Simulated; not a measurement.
# Zr3Si2: a frozen normal mode

This session takes Zr3Si2 and sets out to freeze in mode 27 at growing amplitude.

Program: an electronic-structure code. Level of theory: DFT r2SCAN, scalar-relativistic, plane waves, PAW. These are calculated values, not measurements.

1 further run of the same task is left out (set aside as unsound or not needed). Runs told in other sessions of the task aren't counted.

## 1. Starting point

It takes space group P4/mbm (No. 127, tetragonal). Conventional cell: a = 7.108 Å, b = 7.108 Å, c = 3.705 Å, α = 90.00°, β = 90.00°, γ = 90.00°. Around Zr (site symmetry m2m) lie 6 Si at 2.76 to 2.83 Å. Zr (site symmetry 4/m) has 4 Si at 2.82 Å and 8 Zr at 3.21 Å in its first shell of neighbours. Si (site symmetry m2m) has 1 Si at 2.45 Å and 8 Zr at 2.76 to 2.83 Å in its first shell of neighbours.

As a file:

```
Zr Si
1.0
     7.10844    0.00000    0.00000
     0.00000    7.10844    0.00000
     0.00000    0.00000    3.70513
Zr Si
6 4
Direct
  0.17391 0.67391 0.50000
  0.82609 0.32609 0.50000
  0.32609 0.17391 0.50000
  0.67391 0.82609 0.50000
  0.00000 0.00000 0.00000
  0.50000 0.50000 0.00000
  0.62195 0.12195 0.00000
  0.37805 0.87805 0.00000
  0.87805 0.62195 0.00000
  0.12195 0.37805 0.00000
```

It goes back to an entry of the Materials Project, which need not be the stable form.

This cell was relaxed beforehand with the same method: volume 18.72 Å³/atom, gap on the mesh none (metal).

## 2. Zero of energy

The reference gives a free energy of -27735.8054 eV, pressure 0.02 GPa, largest force 0.002 eV/Å and gap on the mesh none (metal). It was computed beforehand with the settings of the runs below.

## 3. The scan: a frozen normal mode

Mode 27 of the phonon run on this cell, counted from the lowest, is frozen in: each atom moves by x times its row below, so x is the largest displacement.

```
atom     ux     uy      uz
 Zr1  0.000  0.000  -0.298
 Zr2  0.000  0.000  -0.298
 Zr3  0.000  0.000  -0.298
 Zr4  0.000  0.000  -0.298
 Zr5  0.000  0.000  -0.020
 Zr6  0.000  0.000  -0.020
 Si7  0.000  0.000   1.000
 Si8  0.000  0.000   1.000
 Si9  0.000  0.000   1.000
Si10  0.000  0.000   1.000
```

## 4. x = -0.300 Å

File input.yaml:

```yaml
crystal:
  lattice:
    - [7.1084398562, 0.0, 0.0]
    - [0.0, 7.1084398562, 0.0]
    - [0.0, 0.0, 3.7051280719]
  atoms:
    - { symbol: Zr, position: [0.1739136669, 0.6739136669, 0.5241236696] }
    - { symbol: Zr, position: [0.8260863331, 0.3260863331, 0.5241236696] }
    - { symbol: Zr, position: [0.3260863331, 0.1739136669, 0.5241236696] }
    - { symbol: Zr, position: [0.6739136669, 0.8260863331, 0.5241236696] }
    - { symbol: Zr, position: [0.0, 0.0, 0.001608738] }
    - { symbol: Zr, position: [0.5, 0.5, 0.001608738] }
    - { symbol: Si, position: [0.6219463333, 0.1219463333, -0.080968861] }
    - { symbol: Si, position: [0.3780536667, 0.8780536667, -0.080968861] }
    - { symbol: Si, position: [0.8780536667, 0.6219463333, -0.080968861] }
    - { symbol: Si, position: [0.1219463333, 0.3780536667, -0.080968861] }
basis:
  ecutwfc: 500
kpoints:
  mp_grid: { grid: [6, 6, 10] }
hamiltonian:
  xc: r2scan
scf:
  occupations: { method: gaussian, width: 0.15 }
output:
  forces: true
  stress: true
  eigenvalues: true
```

Run with:

```bash
$ dft run input.yaml --threads 2 --pin off --max-ram 5120MiB --backend cpu --events-out ev --progress --plain --runs-dir out
```

The log of the run, shortened:

```text
Warning: RAYON_NUM_THREADS=2 ignored (pool sized by the plan → 2); use --threads N
[...]
Pseudopotentials: kind: paw
Pseudopotential: Zr, paw, valence charge 12, recommended cutoff 500 eV (meta_gga), Zr.paw
Pseudopotential: Si, paw, valence charge 4, recommended cutoff 500 eV (meta_gga), Si.paw
Functional definition: r2SCAN
[...]
Crystal: 10 atoms, lattice volume = 187.220 Å³
Basis set: ecut = 500 eV, 4769 PW (Γ), exchange–correlation on 216×216×120 points (64 copies of the dense FFT grid, shifted against one another)
Bands: 54, of which v1, the nominal top of the filled ones, is band 44 counted from 1 (43 counted from 0)
Symmetry: 8 space group operations
Space group: P4bm (ITA 100), of the structure as read, at distance tolerance 5.7e-5 Å
k-points: 60 of 360 (time reversal used)
[...]
SCF iter   1: F=—  HF=-27733.172255 eV  |F-HF|=—  |Δ(HF+E_count)|=         —  Δρ=6.61e-3  dr2=7.06e-2  dr2_τ=8.88e-2  ethr=1.77e-3  ⟨swp⟩=5.5  Hψ=13533  notcnv=0
[...]
SCF iter   7: F=-27733.385152 eV  HF=-27733.385152 eV  |F-HF|=6.74e-9  |Δ(HF+E_count)|=   2.44e-7  Δρ=5.03e-6  dr2=6.22e-8  dr2_τ=3.75e-9  ethr=1.14e-10  ⟨swp⟩=10.1  Hψ=14308  notcnv=0
[...]
SCF converged after 7 iterations
Free energy (F): -27733.385152 eV
[...]
E sigma→0 (E₀):  -27733.346058 eV
Entropy (-TS):   -0.078188 eV (-7.819 meV/atom)
Fermi energy:    13.329549 eV
[...]
--- Forces (eV/Å), atoms counted from 1 ---
  atom   1  Zr     0.14310120     0.14310120    -3.07112300
  atom   2  Zr    -0.14310120    -0.14310120    -3.07112300
  atom   3  Zr    -0.14310120     0.14310120    -3.07112300
  atom   4  Zr     0.14310120    -0.14310120    -3.07112300
  atom   5  Zr     0.00000000    -0.00000000    -0.12503770
  atom   6  Zr     0.00000000     0.00000000    -0.12503770
  atom   7  Si     0.04469155     0.04469155     3.13370570
  atom   8  Si    -0.04469155    -0.04469155     3.13370570
[...]
--- Stress (GPa, compression-positive) ---
        6.256353       0.000000      -0.000000
        0.000000       6.256353       0.000000
        0.000000       0.000000       2.813934
  P = ⅓ Tr σ = 5.1089 GPa (51.089 kbar)
--- Band table (eV; the first three rows and the last of 60) ---
[...]
```

Run time: 42 s. Hardware: 2 threads of Oxide Virtual Turin-like (Zen 5), shared host; peak memory 1.1 GiB.

## 5. Point x = 0.225 Å

File input.yaml:

```yaml
crystal:
  lattice:
    - [7.1084398562, 0.0, 0.0]
    - [0.0, 7.1084398562, 0.0]
    - [0.0, 0.0, 3.7051280719]
  atoms:
    - { symbol: Zr, position: [0.1739136669, 0.6739136669, 0.4819072478] }
    - { symbol: Zr, position: [0.8260863331, 0.3260863331, 0.4819072478] }
    - { symbol: Zr, position: [0.3260863331, 0.1739136669, 0.4819072478] }
    - { symbol: Zr, position: [0.6739136669, 0.8260863331, 0.4819072478] }
    - { symbol: Zr, position: [0.0, 0.0, -0.0012065535] }
    - { symbol: Zr, position: [0.5, 0.5, -0.0012065535] }
    - { symbol: Si, position: [0.6219463333, 0.1219463333, 0.0607266458] }
    - { symbol: Si, position: [0.3780536667, 0.8780536667, 0.0607266458] }
    - { symbol: Si, position: [0.8780536667, 0.6219463333, 0.0607266458] }
    - { symbol: Si, position: [0.1219463333, 0.3780536667, 0.0607266458] }
basis:
  ecutwfc: 500
kpoints:
  mp_grid: { grid: [6, 6, 10] }
hamiltonian:
  xc: r2scan
scf:
  occupations: { method: gaussian, width: 0.15 }
output:
  forces: true
  stress: true
  eigenvalues: true
```

Run with:

```bash
$ dft run input.yaml --threads 2 --pin off --max-ram 5120MiB --backend cpu --events-out ev --progress --plain --runs-dir out
```

The log of the run, shortened:

```text
[...]
SCF converged after 7 iterations
Free energy (F): -27734.444471 eV
[...]
E sigma→0 (E₀):  -27734.404336 eV
Entropy (-TS):   -0.080271 eV (-8.027 meV/atom)
Fermi energy:    13.335446 eV
[...]
--- Forces (eV/Å), atoms counted from 1 ---
  atom   1  Zr     0.10002637     0.10002637     2.27998242
  atom   2  Zr    -0.10002637    -0.10002637     2.27998242
  atom   3  Zr    -0.10002637     0.10002637     2.27998242
  atom   4  Zr     0.10002637    -0.10002637     2.27998242
  atom   5  Zr    -0.00000000     0.00000000     0.11560615
  atom   6  Zr    -0.00000000    -0.00000000     0.11560615
  atom   7  Si     0.05247728     0.05247728    -2.33782240
  atom   8  Si    -0.05247728    -0.05247728    -2.33782240
[...]
--- Stress (GPa, compression-positive) ---
        3.538045       0.000000      -0.000000
        0.000000       3.538045       0.000000
       -0.000000       0.000000       1.521693
  P = ⅓ Tr σ = 2.8659 GPa (28.659 kbar)
--- Band table (eV; the first three rows and the last of 60) ---
[...]
```

It took 48 s on 2 threads of Oxide Virtual Turin-like (Zen 5), shared host; peak memory 1.1 GiB.

## 6. x = -0.150 Å

File input.yaml:

```yaml
crystal:
  lattice:
    - [7.1084398562, 0.0, 0.0]
    - [0.0, 7.1084398562, 0.0]
    - [0.0, 0.0, 3.7051280719]
  atoms:
    - { symbol: Zr, position: [0.1739136669, 0.6739136669, 0.5120618348] }
    - { symbol: Zr, position: [0.8260863331, 0.3260863331, 0.5120618348] }
    - { symbol: Zr, position: [0.3260863331, 0.1739136669, 0.5120618348] }
    - { symbol: Zr, position: [0.6739136669, 0.8260863331, 0.5120618348] }
    - { symbol: Zr, position: [0.0, 0.0, 0.000804369] }
    - { symbol: Zr, position: [0.5, 0.5, 0.000804369] }
    - { symbol: Si, position: [0.6219463333, 0.1219463333, -0.0404844305] }
    - { symbol: Si, position: [0.3780536667, 0.8780536667, -0.0404844305] }
    - { symbol: Si, position: [0.8780536667, 0.6219463333, -0.0404844305] }
    - { symbol: Si, position: [0.1219463333, 0.3780536667, -0.0404844305] }
basis:
  ecutwfc: 500
kpoints:
  mp_grid: { grid: [6, 6, 10] }
hamiltonian:
  xc: r2scan
scf:
  occupations: { method: gaussian, width: 0.15 }
output:
  forces: true
  stress: true
  eigenvalues: true
```

Run with:

```bash
$ dft run input.yaml --threads 2 --pin off --max-ram 5120MiB --backend cpu --events-out ev --progress --plain --runs-dir out
```

The log of the run, shortened:

```text
Warning: RAYON_NUM_THREADS=2 ignored (pool sized by the plan → 2); use --threads N
[...]
[... 4 set-up lines as earlier in the session ...]
[...]
Crystal: 10 atoms, lattice volume = 187.220 Å³
Basis set: ecut = 500 eV, 4769 PW (Γ), exchange–correlation on 216×216×120 points (64 copies of the dense FFT grid, shifted against one another)
Bands: 54, of which v1, the nominal top of the filled ones, is band 44 counted from 1 (43 counted from 0)
[... 2 set-up lines as earlier in the session ...]
k-points: 60 of 360 (time reversal used)
[...]
SCF converged after 7 iterations
Free energy (F): -27735.198233 eV
[...]
E sigma→0 (E₀):  -27735.157945 eV
Entropy (-TS):   -0.080576 eV (-8.058 meV/atom)
Fermi energy:    13.336404 eV
[...]
--- Forces (eV/Å), atoms counted from 1 ---
  atom   1  Zr     0.05802857     0.05802857    -1.51437982
  atom   2  Zr    -0.05802857    -0.05802857    -1.51437982
  atom   3  Zr    -0.05802857     0.05802857    -1.51437982
  atom   4  Zr     0.05802857    -0.05802857    -1.51437982
  atom   5  Zr     0.00000000    -0.00000000    -0.08874758
  atom   6  Zr     0.00000000     0.00000000    -0.08874758
  atom   7  Si     0.04119942     0.04119942     1.55876468
  atom   8  Si    -0.04119942    -0.04119942     1.55876468
[...]
--- Stress (GPa, compression-positive) ---
        1.626511       0.000000      -0.000000
        0.000000       1.626511       0.000000
       -0.000000       0.000000       0.542947
  P = ⅓ Tr σ = 1.2653 GPa (12.653 kbar)
--- Band table (eV; the first three rows and the last of 60) ---
[...]
```

Run time: 43 s. Hardware: 2 threads of Oxide Virtual Turin-like (Zen 5), shared host; peak memory 1.1 GiB.

## 7. Point x = 0.075 Å

File input.yaml:

```yaml
crystal:
  lattice:
    - [7.1084398562, 0.0, 0.0]
    - [0.0, 7.1084398562, 0.0]
    - [0.0, 0.0, 3.7051280719]
  atoms:
    - { symbol: Zr, position: [0.1739136669, 0.6739136669, 0.4939690826] }
    - { symbol: Zr, position: [0.8260863331, 0.3260863331, 0.4939690826] }
    - { symbol: Zr, position: [0.3260863331, 0.1739136669, 0.4939690826] }
    - { symbol: Zr, position: [0.6739136669, 0.8260863331, 0.4939690826] }
    - { symbol: Zr, position: [0.0, 0.0, -0.0004021845] }
    - { symbol: Zr, position: [0.5, 0.5, -0.0004021845] }
    - { symbol: Si, position: [0.6219463333, 0.1219463333, 0.0202422153] }
    - { symbol: Si, position: [0.3780536667, 0.8780536667, 0.0202422153] }
    - { symbol: Si, position: [0.8780536667, 0.6219463333, 0.0202422153] }
    - { symbol: Si, position: [0.1219463333, 0.3780536667, 0.0202422153] }
basis:
  ecutwfc: 500
kpoints:
  mp_grid: { grid: [6, 6, 10] }
hamiltonian:
  xc: r2scan
scf:
  occupations: { method: gaussian, width: 0.15 }
output:
  forces: true
  stress: true
  eigenvalues: true
```

Run with:

```bash
$ dft run input.yaml --threads 2 --pin off --max-ram 5120MiB --backend cpu --events-out ev --progress --plain --runs-dir out
```

The log of the run, shortened:

```text
[...]
SCF converged after 7 iterations
Free energy (F): -27735.652551 eV
[...]
E sigma→0 (E₀):  -27735.611427 eV
Entropy (-TS):   -0.082247 eV (-8.225 meV/atom)
Fermi energy:    13.330019 eV
[...]
--- Forces (eV/Å), atoms counted from 1 ---
  atom   1  Zr     0.01752743     0.01752743     0.76340133
  atom   2  Zr    -0.01752743    -0.01752743     0.76340133
  atom   3  Zr    -0.01752743     0.01752743     0.76340133
  atom   4  Zr     0.01752743    -0.01752743     0.76340133
  atom   5  Zr    -0.00000000     0.00000000     0.04950516
  atom   6  Zr    -0.00000000    -0.00000000     0.04950516
  atom   7  Si     0.01315702     0.01315702    -0.78815276
  atom   8  Si    -0.01315702    -0.01315702    -0.78815276
[...]
--- Stress (GPa, compression-positive) ---
        0.427095       0.000000      -0.000000
        0.000000       0.427095       0.000000
       -0.000000       0.000000       0.124625
  P = ⅓ Tr σ = 0.3263 GPa (3.263 kbar)
--- Band table (eV; the first three rows and the last of 60) ---
[...]
```

Run time: 41 s. Hardware: 2 threads of Oxide Virtual Turin-like (Zen 5), shared host; peak memory 1.1 GiB.

## 8. At x = 0.263 Å

File input.yaml:

```yaml
crystal:
  lattice:
    - [7.1084398562, 0.0, 0.0]
    - [0.0, 7.1084398562, 0.0]
    - [0.0, 0.0, 3.7051280719]
  atoms:
    - { symbol: Zr, position: [0.1739136669, 0.6739136669, 0.4788917891] }
    - { symbol: Zr, position: [0.8260863331, 0.3260863331, 0.4788917891] }
    - { symbol: Zr, position: [0.3260863331, 0.1739136669, 0.4788917891] }
    - { symbol: Zr, position: [0.6739136669, 0.8260863331, 0.4788917891] }
    - { symbol: Zr, position: [0.0, 0.0, -0.0014076457] }
    - { symbol: Zr, position: [0.5, 0.5, -0.0014076457] }
    - { symbol: Si, position: [0.6219463333, 0.1219463333, 0.0708477534] }
    - { symbol: Si, position: [0.3780536667, 0.8780536667, 0.0708477534] }
    - { symbol: Si, position: [0.8780536667, 0.6219463333, 0.0708477534] }
    - { symbol: Si, position: [0.1219463333, 0.3780536667, 0.0708477534] }
basis:
  ecutwfc: 500
kpoints:
  mp_grid: { grid: [6, 6, 10] }
hamiltonian:
  xc: r2scan
scf:
  occupations: { method: gaussian, width: 0.15 }
output:
  forces: true
  stress: true
  eigenvalues: true
```

Run with:

```bash
$ dft run input.yaml --threads 2 --pin off --max-ram 5120MiB --backend cpu --events-out ev --progress --plain --runs-dir out
```

The log of the run, shortened:

```text
Warning: RAYON_NUM_THREADS=2 ignored (pool sized by the plan → 2); use --threads N
[...]
[... 4 set-up lines as earlier in the session ...]
[...]
Crystal: 10 atoms, lattice volume = 187.220 Å³
Basis set: ecut = 500 eV, 4769 PW (Γ), exchange–correlation on 216×216×120 points (64 copies of the dense FFT grid, shifted against one another)
Bands: 54, of which v1, the nominal top of the filled ones, is band 44 counted from 1 (43 counted from 0)
[... 2 set-up lines as earlier in the session ...]
k-points: 60 of 360 (time reversal used)
[...]
SCF converged after 7 iterations
Free energy (F): -27733.953461 eV
[...]
E sigma→0 (E₀):  -27733.913502 eV
Entropy (-TS):   -0.079918 eV (-7.992 meV/atom)
Fermi energy:    13.333624 eV
[...]
--- Forces (eV/Å), atoms counted from 1 ---
  atom   1  Zr     0.12097991     0.12097991     2.67094335
  atom   2  Zr    -0.12097991    -0.12097991     2.67094335
  atom   3  Zr    -0.12097991     0.12097991     2.67094335
  atom   4  Zr     0.12097991    -0.12097991     2.67094335
  atom   5  Zr    -0.00000000     0.00000000     0.12323310
  atom   6  Zr    -0.00000000    -0.00000000     0.12323310
  atom   7  Si     0.05043910     0.05043910    -2.73260984
  atom   8  Si    -0.05043910    -0.05043910    -2.73260984
[...]
--- Stress (GPa, compression-positive) ---
        4.799498       0.000000      -0.000000
        0.000000       4.799498       0.000000
       -0.000000       0.000000       2.128151
  P = ⅓ Tr σ = 3.9090 GPa (39.090 kbar)
--- Band table (eV; the first three rows and the last of 60) ---
[...]
```

It took 48 s on 2 threads of Oxide Virtual Turin-like (Zen 5), shared host; peak memory 1.1 GiB.

(Continued in part 2 of 2.)
